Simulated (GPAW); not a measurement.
The system is HfMoC2.

```
Hf Mo C
1.0
     3.19142    0.00000    0.00000
     0.00000    3.19142    0.00000
     0.00000    0.00000    4.48516
Hf Mo C
1 1 2
Direct
  0.00000 0.00000 0.00000
  0.50000 0.50000 0.50000
  0.50000 0.50000 0.00000
  0.00000 0.00000 0.50000
```

The cell comes from a database or a generator and needn't be the stable form of this composition.

- Program: GPAW 26.7.0
- Task: relaxation of cell and atoms
- Functional: PBEsol
- Dispersion: D4
- Potentials or basis: PAW data sets generated in the run's folder for this functional
- Cutoff: 800 eV
- Basis: pw
- k mesh: 6 × 6 × 5
- Occupations: fermi-dirac, width 0.05 eV
- Spin: no spin polarisation

At the start: pressure -10.4 GPa; volume 11.42 Å³/atom.

Where does the relaxation end?

Over 4 steps the energy falls by 13.2 meV/atom and the volume is 11.01 Å³/atom (-3.6 %); space group P4/mmm (No. 123, to 0.05 Å).

Step by step:
| step | energy change (eV) | largest force (eV/Å) | pressure (GPa) | volume (Å³) |
| --- | --- | --- | --- | --- |
| 1 | 0.0000 | 0.0000 | -10.41 | 45.68 |
| 2 | -0.0206 | 0.0000 | -8.31 | 45.32 |
| 3 | -0.0527 | 0.0000 | 0.37 | 43.97 |
| 4 | -0.0529 | 0.0000 | -0.01 | 44.03 |

Final structure:
```yaml
crystal:
  lattice:
    - [3.15276, 0.00000, 0.00000]
    - [0.00000, 3.15276, 0.00000]
    - [0.00000, 0.00000, 4.42918]
  atoms:
    - { symbol: Hf, position: [0.00000, 0.00000, 0.00000] }
    - { symbol: Mo, position: [0.50000, 0.50000, 0.50000] }
    - { symbol: C, position: [0.50000, 0.50000, 0.00000] }
    - { symbol: C, position: [0.00000, 0.00000, 0.50000] }
```

Caveat: the real-space grid changes only in steps as the cell moves; pairwise dispersion overbinds metals, which lowers pressure and volume.

The PBEsol+D4 cell relaxation behind this (4 atoms in its input) needed 2.7 min on one thread of Intel Xeon Platinum 8488C (Sapphire Rapids). The host was shared, so the time is rough.
